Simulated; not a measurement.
**Bilayer Ba2N: simulated STM**

The task: relax bilayer Ba2N and compute the vacuum tail of its states by energy, as an STM tip samples it.

Method: DFT PBE+D3(BJ), scalar-relativistic, plane waves, PAW.

### 1 The system as given

Symmetry: P-3m1, No. 164, trigonal system. The conventional cell has a = 3.991 Å, b = 3.991 Å, c = 27.293 Å, α = 90.00°, β = 90.00°, γ = 120.00°. Ba (site symmetry 3m) has 3 N at 2.73 Å as nearest neighbours. N (site symmetry 3m) is surrounded by 6 Ba at 2.73 Å.

As a file:

```cif
data_structure
_symmetry_space_group_name_H-M 'P-3m1'
_symmetry_Int_Tables_number 164
_cell_length_a 3.9908
_cell_length_b 3.9908
_cell_length_c 27.2932
_cell_angle_alpha 90.000
_cell_angle_beta 90.000
_cell_angle_gamma 120.000
_cell_volume 376.45
loop_
_atom_site_label
_atom_site_type_symbol
_atom_site_symmetry_multiplicity
_atom_site_Wyckoff_symbol
_atom_site_fract_x
_atom_site_fract_y
_atom_site_fract_z
_atom_site_occupancy
Ba1 Ba 2 c 0.00000 0.00000 0.31143 1
N1 N 2 d 0.66667 0.33333 0.36517 1
Ba2 Ba 2 d 0.33333 0.66667 0.41892 1
```

Two layers cut from the bulk, bulk lattice in the plane.

### 2 Relaxing the atoms

input.yaml reads:

```yaml
crystal:
  lattice:
    - [3.99079819, 0.0, 0.0]
    - [-1.99539909, 3.45613261, 0.0]
    - [0.0, 0.0, 27.2932343093]
  atoms:
    - { symbol: Ba, position: [0.0, 0.0, 0.3114324929] }
    - { symbol: "N", position: [0.66666667, 0.33333333, 0.3651740938] }
    - { symbol: Ba, position: [0.33333333, 0.66666667, 0.418915705] }
    - { symbol: Ba, position: [0.66666667, 0.33333333, 0.581084295] }
    - { symbol: "N", position: [0.33333333, 0.66666667, 0.6348259062] }
    - { symbol: Ba, position: [0.0, 0.0, 0.6885675071] }
basis:
  ecutwfc: 420.0
  fft_grid_basis: typed
kpoints:
  mp_grid: { grid: [9, 9, 1] }
hamiltonian:
  xc: pbe
  dispersion: d3bj
  pseudopotentials: { kind: paw }
scf:
  occupations: { method: gaussian, width: 0.05 }
output:
  forces: true
  eigenvalues: true
efield:
  axis: 3
  dipole_correction: true
  ramp_width: 0.04
relax:
  adjacent_minimum: "off"
  f_tol: 0.04
  max_steps: 40
```

Run with:

```sh
> dft run input.yaml --threads 1 --pin off --max-ram 2211MiB --backend cpu --events-out ev --progress --plain --runs-dir out
```

Standard output:

```text
Warning: RAYON_NUM_THREADS=1 ignored (pool sized by the plan → 1); use --threads N
Engine: dft, aarch64-unknown-linux-gnu
Pseudopotentials: kind: paw
Pseudopotential: Ba, paw, valence charge 10, recommended cutoff 420 eV (normal), Ba.paw
Pseudopotential: N, paw, valence charge 5, recommended cutoff 420 eV (normal), N.paw
Functional definition: PBE
  parameter kappa = 0.804
  parameter beta = 0.06672455060314922
  exchange = pbe_x(kappa = kappa, mu = beta*pi^2/3)
  correlation = pbe_c(beta = beta)
Crystal: 6 atoms, lattice volume = 376.448 Å³
Basis set: ecut = 420 eV, 7387 PW (Γ), exchange–correlation on 54×54×384 points (8 copies of the dense FFT grid, shifted against one another)
Bands: 31, of which v1, the nominal top of the filled ones, is band 25 counted from 1 (24 counted from 0)
Symmetry: 6 space group operations
k-points: 12 of 81 (time reversal used)
Non-local potential: Ba, projectors of the file, l = 0: 3, l = 1: 2, l = 2: 2, l = 3: 2
Non-local potential: N, projectors of the file, l = 0: 2, l = 1: 2, l = 2: 1
PAW form: soft (Blöchl's): semilocal exchange-correlation on the pseudo side does not see the compensation charge
PAW one-centre angular grid: Ba, 194 points (default); XC on 64 Gauss nodes
PAW one-centre angular grid: N, 110 points (default); XC on 64 Gauss nodes
Initial density: superposition of atomic densities (neutral atoms: chi_scale 0, normalization atom), corrected by the library's trained network
Initial wavefunctions: pseudopotential atomic-orbital guess
Functional: x = pbe(κ = 0.804, μ = 0.2195149727645171), c = pbe(β = 0.06672455060314922)
SCF iter   1: F=—  HF=-24569.430023 eV  |F-HF|=—  |Δ(HF+E_count)|=         —  Δρ=3.05e-3  dr2=1.17e-1  ethr=1.77e-3  p=0.000 e·Å  D=6.07e-14 V/Å  ΔV_dip=-0.00 eV  dr2_dipole=2.56e-10  V_vac-E_F(+/−)=2.96/2.96 eV  ⟨swp⟩=12.8  Hψ=2588  notcnv=0
efield: sawtooth ramp at fractional position 0.9800 (placed from the atoms, in the widest stretch of the axis that holds none; the zero of the levels goes with the place), width 0.0400; the density the first Hamiltonian is built on has a dipole p = 0.000 e·Å; the dipole correction subtracts the counter field D = 6.07e-14 V/Å, which shifts the + side's vacuum level by -0.00 eV against the − side's; the planar-averaged density in the ramp window peaks in size at 3.5e-6 e/Å³
preconditioner: auto → LDOS  [metal: Δε(μ)=0.022 eV  Ē_g=10.413 eV  σ=0.050 eV  W_gap=0.25  n_scr=58 (ndim 8)  ℏωp=12.4 eV  f_vac=0.426  D(μ)=6.63/eV (n_scr^D=14)  β→1.0]
SCF iter   2: F=—  HF=-24569.429281 eV  |F-HF|=—  |Δ(HF+E_count)|=   7.42e-4  Δρ=3.40e-3  dr2=5.40e-2  ethr=2.35e-4  p=-0.000 e·Å  D=-1.06e-6 V/Å  ΔV_dip=0.00 eV  dr2_dipole=5.17e-9  V_vac-E_F(+/−)=3.01/3.01 eV  ⟨swp⟩=2.6  Hψ=649  notcnv=0  defer=10
SCF iter   3: F=—  HF=-24569.421730 eV  |F-HF|=—  |Δ(HF+E_count)|=   7.55e-3  Δρ=5.58e-4  dr2=4.00e-3  ethr=1.08e-4  p=-0.000 e·Å  D=-1.21e-6 V/Å  ΔV_dip=0.00 eV  dr2_dipole=9.92e-11  V_vac-E_F(+/−)=3.02/3.02 eV  ⟨swp⟩=2.0  Hψ=527  notcnv=0  defer=10
SCF iter   4: F=—  HF=-24569.421813 eV  |F-HF|=—  |Δ(HF+E_count)|=   8.35e-5  Δρ=1.12e-4  dr2=1.77e-4  ethr=8.00e-6  p=-0.000 e·Å  D=-6.65e-7 V/Å  ΔV_dip=0.00 eV  dr2_dipole=9.66e-10  V_vac-E_F(+/−)=3.03/3.03 eV  ⟨swp⟩=2.0  Hψ=446  notcnv=0  defer=10
iter 5 did not close the SCF: its close was put off for the readings that it lacked (scf_convergence_deferred on its scf_iter line)
SCF iter   5: F=-24569.421862 eV  HF=-24569.421868 eV  |F-HF|=6.26e-6  |Δ(HF+E_count)|=   5.47e-5  Δρ=3.87e-5  dr2=2.10e-5  ethr=3.54e-7  p=-0.000 e·Å  D=-7.85e-8 V/Å  ΔV_dip=0.00 eV  dr2_dipole=4.00e-12  V_vac-E_F(+/−)=3.03/3.03 eV  ⟨swp⟩=2.7  Hψ=603  notcnv=0  defer=10
SCF iter   6: F=-24569.421872 eV  HF=-24569.421874 eV  |F-HF|=1.44e-6  |Δ(HF+E_count)|=   5.85e-6  Δρ=1.45e-5  dr2=2.77e-6  ethr=4.20e-8  p=0.000 e·Å  D=1.18e-8 V/Å  ΔV_dip=-0.00 eV  dr2_dipole=7.05e-14  V_vac-E_F(+/−)=3.03/3.03 eV  ⟨swp⟩=7.9  Hψ=1780  notcnv=0
SCF 1 converged in 6 iterations: F = -24569.421872 eV  dr2 = 2.77e-6
relax step   1: F+E_penalty+E_count = -24569.42187238 eV  Δ(F+E_penalty+E_count) = +0.000e0 eV  max|allowed force component| = 3.196e-1 eV/Å  Δτ_max = 0.0000 Å  (6 SCF iters, dr2 threshold 4.00e-5 eV, accepted)
Initial density: handed on by an earlier stage of this run
Initial wavefunctions: those handed on with the density
iter 1 solved again at ethr=2.39e-3 eV; its pass at ethr=3.10e-3 eV (dr2=1.19e0 eV) is discarded
SCF iter   1: F=—  HF=-24569.316277 eV  |F-HF|=—  |Δ(HF+E_count)|=         —  Δρ=1.12e-2  dr2=1.21e0  ethr=2.39e-3  p=0.000 e·Å  D=1.18e-8 V/Å  ΔV_dip=-0.00 eV  dr2_dipole=1.92e-9  V_vac-E_F(+/−)=3.11/3.11 eV  ⟨swp⟩=1.0  Hψ=2006  notcnv=0  defer=2
efield: sawtooth ramp at fractional position 0.9800 (handed on by an earlier solve), width 0.0400; the density the first Hamiltonian is built on has a dipole p = 0.000 e·Å; the dipole correction subtracts the counter field D = 1.18e-8 V/Å, which shifts the + side's vacuum level by -0.00 eV against the − side's; the planar-averaged density in the ramp window peaks in size at 5.7e-6 e/Å³
preconditioner: auto → LDOS  [metal: Δε(μ)=0.009 eV  Ē_g=10.168 eV  σ=0.050 eV  W_gap=0.11  n_scr=58 (ndim 8)  ℏωp=12.4 eV  f_vac=0.411  D(μ)=6.51/eV (n_scr^D=14)  β→1.0]
SCF iter   2: F=—  HF=-24569.174994 eV  |F-HF|=—  |Δ(HF+E_count)|=   1.41e-1  Δρ=6.66e-3  dr2=3.54e-1  ethr=2.39e-3  p=0.000 e·Å  D=4.30e-7 V/Å  ΔV_dip=-0.00 eV  dr2_dipole=3.62e-8  V_vac-E_F(+/−)=2.95/2.95 eV  ⟨swp⟩=3.0  Hψ=564  notcnv=0  defer=6
SCF iter   3: F=—  HF=-24569.142238 eV  |F-HF|=—  |Δ(HF+E_count)|=   3.28e-2  Δρ=1.71e-3  dr2=9.01e-2  ethr=7.09e-4  p=0.000 e·Å  D=8.00e-7 V/Å  ΔV_dip=-0.00 eV  dr2_dipole=8.13e-12  V_vac-E_F(+/−)=2.98/2.98 eV  ⟨swp⟩=2.3  Hψ=603  notcnv=0  defer=11
SCF iter   4: F=—  HF=-24569.139176 eV  |F-HF|=—  |Δ(HF+E_count)|=   3.06e-3  Δρ=4.53e-4  dr2=4.04e-3  ethr=1.80e-4  p=0.000 e·Å  D=3.45e-7 V/Å  ΔV_dip=-0.00 eV  dr2_dipole=6.32e-10  V_vac-E_F(+/−)=2.93/2.93 eV  ⟨swp⟩=2.0  Hψ=427  notcnv=0  defer=11
SCF iter   5: F=—  HF=-24569.138938 eV  |F-HF|=—  |Δ(HF+E_count)|=   2.38e-4  Δρ=1.02e-4  dr2=1.04e-4  ethr=8.09e-6  p=0.000 e·Å  D=1.36e-7 V/Å  ΔV_dip=-0.00 eV  dr2_dipole=3.09e-10  V_vac-E_F(+/−)=2.92/2.92 eV  ⟨swp⟩=2.6  Hψ=593  notcnv=0  defer=11
SCF iter   6: F=—  HF=-24569.138962 eV  |F-HF|=—  |Δ(HF+E_count)|=   2.34e-5  Δρ=4.29e-5  dr2=1.76e-5  ethr=2.09e-7  p=0.000 e·Å  D=3.44e-8 V/Å  ΔV_dip=-0.00 eV  dr2_dipole=2.57e-14  V_vac-E_F(+/−)=2.91/2.91 eV  ⟨swp⟩=2.4  Hψ=652  notcnv=0  defer=11
SCF iter   7: F=—  HF=-24569.138972 eV  |F-HF|=—  |Δ(HF+E_count)|=   9.95e-6  Δρ=1.87e-5  dr2=6.78e-6  ethr=1.28e-8  p=-0.000 e·Å  D=-1.24e-7 V/Å  ΔV_dip=0.00 eV  dr2_dipole=1.47e-11  V_vac-E_F(+/−)=2.91/2.91 eV  ⟨swp⟩=12.0  Hψ=1922  notcnv=0
iter 8 did not close the SCF: its close was put off until two iterations running show no level that it waits for move by more than its bar (scf_convergence_deferred on its scf_iter line)
SCF iter   8: F=-24569.138971 eV  HF=-24569.138972 eV  |F-HF|=8.15e-7  |Δ(HF+E_count)|=   7.00e-7  Δρ=4.91e-6  dr2=1.19e-6  ethr=1.28e-8  p=-0.000 e·Å  D=-1.40e-7 V/Å  ΔV_dip=0.00 eV  dr2_dipole=7.04e-13  V_vac-E_F(+/−)=2.91/2.91 eV  ⟨swp⟩=5.4  Hψ=1350  notcnv=0
SCF iter   9: F=-24569.138972 eV  HF=-24569.138972 eV  |F-HF|=5.30e-8  |Δ(HF+E_count)|=   9.02e-8  Δρ=1.90e-6  dr2=1.02e-7  ethr=2.39e-9  p=-0.000 e·Å  D=-2.08e-7 V/Å  ΔV_dip=0.00 eV  dr2_dipole=5.11e-12  V_vac-E_F(+/−)=2.91/2.91 eV  ⟨swp⟩=2.8  Hψ=1109  notcnv=0
SCF 2 converged in 9 iterations: F = -24569.138972 eV  dr2 = 1.02e-7
relax step   2: F+E_penalty+E_count = -24569.13897229 eV  Δ(F+E_penalty+E_count) = +2.829e-1 eV  max|allowed force component| = 1.211e0 eV/Å  Δτ_max = 0.1946 Å  (9 SCF iters, dr2 threshold 6.38e-6 eV, rejected (line search))
iter 1 solved again at ethr=1.36e-3 eV; its pass at ethr=3.10e-3 eV (dr2=6.78e-1 eV) is discarded
SCF iter   1: F=—  HF=-24569.518138 eV  |F-HF|=—  |Δ(HF+E_count)|=         —  Δρ=7.23e-3  dr2=6.65e-1  ethr=1.36e-3  p=-0.000 e·Å  D=-2.08e-7 V/Å  ΔV_dip=0.00 eV  dr2_dipole=1.17e-8  V_vac-E_F(+/−)=2.87/2.87 eV  ⟨swp⟩=1.1  Hψ=1810  notcnv=0  defer=4
efield: sawtooth ramp at fractional position 0.9800 (handed on by an earlier solve), width 0.0400; the density the first Hamiltonian is built on has a dipole p = -0.000 e·Å; the dipole correction subtracts the counter field D = -2.08e-7 V/Å, which shifts the + side's vacuum level by +0.00 eV against the − side's; the planar-averaged density in the ramp window peaks in size at 8.2e-6 e/Å³
preconditioner: auto → LDOS  [insulator: Δε(μ)=0.051 eV  Ē_g=10.527 eV  σ=0.050 eV  W_gap=0.52  n_scr=58 (ndim 8)  ℏωp=12.4 eV  f_vac=0.425  D(μ)=4.00/eV (n_scr^D=12)  ε∞_Penn≈2.4  β→1.0]
SCF iter   2: F=—  HF=-24569.544058 eV  |F-HF|=—  |Δ(HF+E_count)|=   2.59e-2  Δρ=1.10e-2  dr2=7.65e-1  ethr=1.33e-3  p=-0.000 e·Å  D=-9.93e-7 V/Å  ΔV_dip=0.00 eV  dr2_dipole=9.04e-9  V_vac-E_F(+/−)=2.99/2.99 eV  ⟨swp⟩=3.1  Hψ=576  notcnv=0  defer=4
SCF iter   3: F=—  HF=-24569.443428 eV  |F-HF|=—  |Δ(HF+E_count)|=   1.01e-1  Δρ=1.67e-3  dr2=6.92e-2  ethr=1.33e-3  p=-0.000 e·Å  D=-3.50e-7 V/Å  ΔV_dip=0.00 eV  dr2_dipole=1.15e-10  V_vac-E_F(+/−)=2.93/2.93 eV  ⟨swp⟩=2.0  Hψ=542  notcnv=0  defer=4
SCF iter   4: F=—  HF=-24569.442339 eV  |F-HF|=—  |Δ(HF+E_count)|=   1.09e-3  Δρ=1.33e-3  dr2=2.28e-2  ethr=1.38e-4  p=0.000 e·Å  D=1.09e-7 V/Å  ΔV_dip=-0.00 eV  dr2_dipole=2.47e-12  V_vac-E_F(+/−)=2.95/2.95 eV  ⟨swp⟩=2.0  Hψ=477  notcnv=0  defer=10
SCF iter   5: F=—  HF=-24569.440698 eV  |F-HF|=—  |Δ(HF+E_count)|=   1.64e-3  Δρ=1.11e-4  dr2=1.34e-3  ethr=4.55e-5  p=0.000 e·Å  D=2.86e-7 V/Å  ΔV_dip=-0.00 eV  dr2_dipole=4.05e-11  V_vac-E_F(+/−)=2.97/2.97 eV  ⟨swp⟩=2.0  Hψ=430  notcnv=0  defer=10
SCF iter   6: F=—  HF=-24569.440692 eV  |F-HF|=—  |Δ(HF+E_count)|=   5.93e-6  Δρ=3.96e-5  dr2=5.36e-5  ethr=2.69e-6  p=0.000 e·Å  D=1.84e-7 V/Å  ΔV_dip=-0.00 eV  dr2_dipole=8.09e-11  V_vac-E_F(+/−)=2.99/2.99 eV  ⟨swp⟩=1.3  Hψ=377  notcnv=0  defer=10
SCF iter   7: F=—  HF=-24569.440806 eV  |F-HF|=—  |Δ(HF+E_count)|=   1.14e-4  Δρ=2.07e-5  dr2=3.24e-5  ethr=1.07e-7  p=0.000 e·Å  D=2.83e-7 V/Å  ΔV_dip=-0.00 eV  dr2_dipole=1.14e-12  V_vac-E_F(+/−)=2.99/2.99 eV  ⟨swp⟩=2.1  Hψ=514  notcnv=0  defer=10
SCF iter   8: F=—  HF=-24569.440805 eV  |F-HF|=—  |Δ(HF+E_count)|=   6.50e-7  Δρ=5.13e-6  dr2=7.92e-7  ethr=6.48e-8  p=-0.000 e·Å  D=-4.73e-8 V/Å  ΔV_dip=0.00 eV  dr2_dipole=2.12e-12  V_vac-E_F(+/−)=2.99/2.99 eV  ⟨swp⟩=1.2  Hψ=365  notcnv=0  defer=10
SCF iter   9: F=—  HF=-24569.440806 eV  |F-HF|=—  |Δ(HF+E_count)|=   2.90e-7  Δρ=4.13e-6  dr2=1.83e-7  ethr=1.58e-9  p=0.000 e·Å  D=1.09e-7 V/Å  ΔV_dip=-0.00 eV  dr2_dipole=9.37e-12  V_vac-E_F(+/−)=3.00/3.00 eV  ⟨swp⟩=2.5  Hψ=535  notcnv=0  defer=10
SCF iter  10: F=-24569.440806 eV  HF=-24569.440806 eV  |F-HF|=1.80e-8  |Δ(HF+E_count)|=   2.94e-8  Δρ=1.91e-6  dr2=2.68e-8  ethr=2.00e-10  p=-0.000 e·Å  D=-1.83e-7 V/Å  ΔV_dip=0.00 eV  dr2_dipole=4.24e-12  V_vac-E_F(+/−)=3.00/3.00 eV  ⟨swp⟩=10.2  Hψ=1637  notcnv=0
SCF 3 converged in 10 iterations: F = -24569.440806 eV  dr2 = 2.68e-8
relax step   3: F+E_penalty+E_count = -24569.44080565 eV  Δ(F+E_penalty+E_count) = -1.893e-2 eV  max|allowed force component| = 1.390e-1 eV/Å  Δτ_max = 0.0946 Å  (10 SCF iters, accepted)
[... 13 lines left out ...]
relax step   4: F+E_penalty+E_count = -24569.44405104 eV  Δ(F+E_penalty+E_count) = -3.245e-3 eV  max|allowed force component| = 6.704e-2 eV/Å  Δτ_max = 0.0537 Å  (10 SCF iters, accepted)
SCF iter   1: F=—  HF=-24569.446114 eV  |F-HF|=—  |Δ(HF+E_count)|=         —  Δρ=5.04e-4  dr2=5.24e-3  ethr=3.72e-4  p=-0.000 e·Å  D=-3.73e-8 V/Å  ΔV_dip=0.00 eV  dr2_dipole=3.35e-11  V_vac-E_F(+/−)=2.99/2.99 eV  ⟨swp⟩=2.1  Hψ=691  notcnv=0  defer=12
efield: sawtooth ramp at fractional position 0.9800 (handed on by an earlier solve), width 0.0400; the density the first Hamiltonian is built on has a dipole p = -0.000 e·Å; the dipole correction subtracts the counter field D = -3.73e-8 V/Å, which shifts the + side's vacuum level by +0.00 eV against the − side's; the planar-averaged density in the ramp window peaks in size at 6.5e-6 e/Å³
preconditioner: auto → LDOS  [insulator: Δε(μ)=0.059 eV  Ē_g=10.459 eV  σ=0.050 eV  W_gap=0.56  n_scr=58 (ndim 8)  ℏωp=12.4 eV  f_vac=0.428  D(μ)=7.71/eV (n_scr^D=46)  ε∞_Penn≈2.4  β→1.0]
SCF iter   2: F=—  HF=-24569.445153 eV  |F-HF|=—  |Δ(HF+E_count)|=   9.61e-4  Δρ=2.62e-4  dr2=2.46e-4  ethr=1.05e-5  p=0.000 e·Å  D=1.57e-7 V/Å  ΔV_dip=-0.00 eV  dr2_dipole=8.37e-13  V_vac-E_F(+/−)=2.98/2.98 eV  ⟨swp⟩=2.0  Hψ=556  notcnv=0  defer=12
SCF iter   3: F=—  HF=-24569.445170 eV  |F-HF|=—  |Δ(HF+E_count)|=   1.69e-5  Δρ=9.40e-5  dr2=6.11e-5  ethr=4.92e-7  p=0.000 e·Å  D=2.11e-8 V/Å  ΔV_dip=-0.00 eV  dr2_dipole=6.08e-12  V_vac-E_F(+/−)=2.98/2.98 eV  ⟨swp⟩=2.0  Hψ=616  notcnv=0  defer=12
SCF iter   4: F=—  HF=-24569.445278 eV  |F-HF|=—  |Δ(HF+E_count)|=   1.08e-4  Δρ=2.89e-5  dr2=7.43e-6  ethr=1.22e-7  p=-0.000 e·Å  D=-1.16e-8 V/Å  ΔV_dip=0.00 eV  dr2_dipole=2.18e-12  V_vac-E_F(+/−)=2.98/2.98 eV  ⟨swp⟩=2.0  Hψ=447  notcnv=0  defer=12
SCF iter   5: F=—  HF=-24569.445278 eV  |F-HF|=—  |Δ(HF+E_count)|=   3.09e-7  Δρ=1.90e-5  dr2=1.86e-6  ethr=1.49e-8  p=-0.000 e·Å  D=-8.20e-11 V/Å  ΔV_dip=0.00 eV  dr2_dipole=4.90e-14  V_vac-E_F(+/−)=2.98/2.98 eV  ⟨swp⟩=2.5  Hψ=557  notcnv=0  defer=12
SCF iter   6: F=-24569.445278 eV  HF=-24569.445278 eV  |F-HF|=6.26e-8  |Δ(HF+E_count)|=   1.54e-7  Δρ=2.72e-6  dr2=8.95e-8  ethr=2.00e-10  p=-0.000 e·Å  D=-1.38e-8 V/Å  ΔV_dip=0.00 eV  dr2_dipole=3.35e-14  V_vac-E_F(+/−)=2.98/2.98 eV  ⟨swp⟩=8.4  Hψ=1941  notcnv=0
SCF 5 converged in 6 iterations: F = -24569.445278 eV  dr2 = 8.95e-8
relax step   5: F+E_penalty+E_count = -24569.44527778 eV  Δ(F+E_penalty+E_count) = -1.227e-3 eV  max|allowed force component| = 1.433e-2 eV/Å  Δτ_max = 0.0120 Å  (6 SCF iters, accepted)
SCF converged after 6 iterations
Free energy (F): -24569.445278 eV
Harris-Foulkes:  -24569.445278 eV  (|F-HF|=6.26e-8)
Internal energy: -24569.435519 eV  (E = F + TS)
E sigma→0 (E₀):  -24569.440398 eV
Entropy (-TS):   -0.009759 eV (-1.626 meV/atom)
Fermi energy:    3.224842 eV
Dipole field:    D = -0.000000 V/Å  (p = -0.000000 e·Å, saw-weighted, corrected)
Work function:   Φ+ = 2.9750 eV   Φ− = 2.9751 eV
Levels:          The Fermi level and band energies are counted from a zero that moves with the ramp; work functions are not
--- Per-component energies (eV) ---
  E_band       = -462.446217
  E_kinetic    = 931.790859
  E_local      = -20571.725958  (includes V_loc(G=0)·N_el)
  E_nonlocal   = 321.132304
  E_hartree    = 9866.295893
  E_xc         = -793.276288
  E_vxc        = -696.578405  (∫ρ·V_xc dr)
  E_paw        = -21156.743591  (= ΣΔE_a)
  E_vpaw       = -179.627424  (= ΣTr[D̂ρ^β])
  E_aug_tail   = 0.000170  (compensation charges beyond the density's cutoff)
  E_efield     = 0.000000  (sawtooth field / dipole correction)
  E_vefield    = 0.000000  (∫n·V_field dr)
  E_ewald      = 6834.206951
  E_disp       = -1.115860  (pairwise vdW)
  E_smearing   = -0.009759  (= −TS)
  E_closure    = 0.000000  (closes the sum)
  Σ components = -24569.445278   (vs F -24569.445278, Δ=0.00e0)
--- Forces (eV/Å), atoms counted from 1 ---
  atom   1  Ba     0.00000000    -0.00000000     0.01431775
  atom   2  N      0.00000000     0.00000000    -0.00753172
  atom   3  Ba     0.00000000     0.00000000    -0.01207477
  atom   4  Ba     0.00000000    -0.00000000     0.01208156
  atom   5  N     -0.00000000    -0.00000000     0.00753251
  atom   6  Ba    -0.00000000     0.00000000    -0.01432548
  max |Σ_I F_I| component: 1.46e-7 eV/Å
--- Band table (eV; the first three rows and the last of 12) ---
  k-point 0: bands = ["-25.1143", "-25.1126", "-24.9376", "-24.9336", "-11.5872", "-11.5597", "-9.9399", "-9.8862", "-9.8862", "-9.8848", "-9.8848", "-9.8677", "-9.7683", "-9.7683", "-9.7643", "-9.7643", "-8.0778", "-8.0461", "0.1720", "0.2356", "1.0653", "1.0653", "1.0682", "1.0682", "1.8500", "2.5698", "2.8660", "4.0051", "4.5583", "5.0787", "5.1436"]
  k-point 1: bands = ["-25.0962", "-25.0946", "-24.9277", "-24.9239", "-11.5666", "-11.5440", "-10.1003", "-10.0863", "-9.9367", "-9.9346", "-9.9342", "-9.9082", "-9.8630", "-9.8286", "-9.7782", "-9.7736", "-8.0087", "-7.9879", "0.3830", "0.4390", "0.8944", "0.9862", "1.1226", "1.1245", "2.1977", "2.8313", "2.9362", "4.1826", "4.5277", "4.5758", "4.7852"]
  k-point 2: bands = ["-25.0488", "-25.0476", "-24.9034", "-24.9001", "-11.5526", "-11.5444", "-10.4637", "-10.4497", "-10.1694", "-10.1428", "-10.0466", "-10.0434", "-9.8804", "-9.8371", "-9.8178", "-9.8121", "-7.9504", "-7.9459", "0.5810", "0.6867", "1.0869", "1.1457", "1.2418", "1.2446", "2.5485", "3.2513", "3.2863", "3.8508", "3.9901", "4.7719", "5.2313"]
  k-point 11: bands = ["-24.9200", "-24.9200", "-24.8549", "-24.8549", "-11.6449", "-11.6449", "-10.7484", "-10.7484", "-10.7440", "-10.7316", "-10.4142", "-10.4142", "-10.0488", "-10.0410", "-9.9506", "-9.9506", "-7.9389", "-7.9389", "1.2343", "1.2343", "1.2574", "1.3382", "1.5528", "1.5528", "4.0378", "4.0688", "4.0688", "4.4932", "4.4932", "4.7731", "4.7731"]
--- Relaxed structure (5 steps of the walk, 4 accepted, 0 SCFs on fresh bases) ---
  F+E_penalty+E_count = -24569.44527778 eV   max|allowed force component| = 1.433e-2 eV/Å
  atoms:
    - { symbol: Ba, position: [-6.029345297323484e-19, 3.0146726335536187e-19, 0.3102413717181293] }
    - { symbol: N, position: [0.6666666666666666, 0.3333333333333333, 0.3628498313686287] }
    - { symbol: Ba, position: [0.3333333333333333, 0.6666666666666667, 0.4196936292186342] }
    - { symbol: Ba, position: [0.6666666666666666, 0.3333333333333333, 0.5803063392179324] }
    - { symbol: N, position: [0.3333333333333333, 0.6666666666666667, 0.6371501654854942] }
    - { symbol: Ba, position: [6.02952099264588e-19, -3.014760481214367e-19, 0.6897586629911816] }
```

It took 2.3 min on 1 thread of Arm Neoverse N1, shared host; peak memory 0.51 GiB.

Relaxation path:

| step | energy from step 1 (eV/cell) | largest force component (eV/Å) |
| --- | --- | --- |
| 1 | 0.0000 | 0.3196 |
| 2 | 0.2829 | 1.2108 |
| 3 | -0.0189 | 0.1390 |
| 4 | -0.0222 | 0.0670 |
| 5 | -0.0234 | 0.0143 |

Step 1 is the start. Step 2 was tried and not accepted.

The cell repeats along c, and a dipole correction in the vacuum removes the field between the copies.

Read from this run: work function 2.97 eV.

(Part 1 of 2 ends here.)
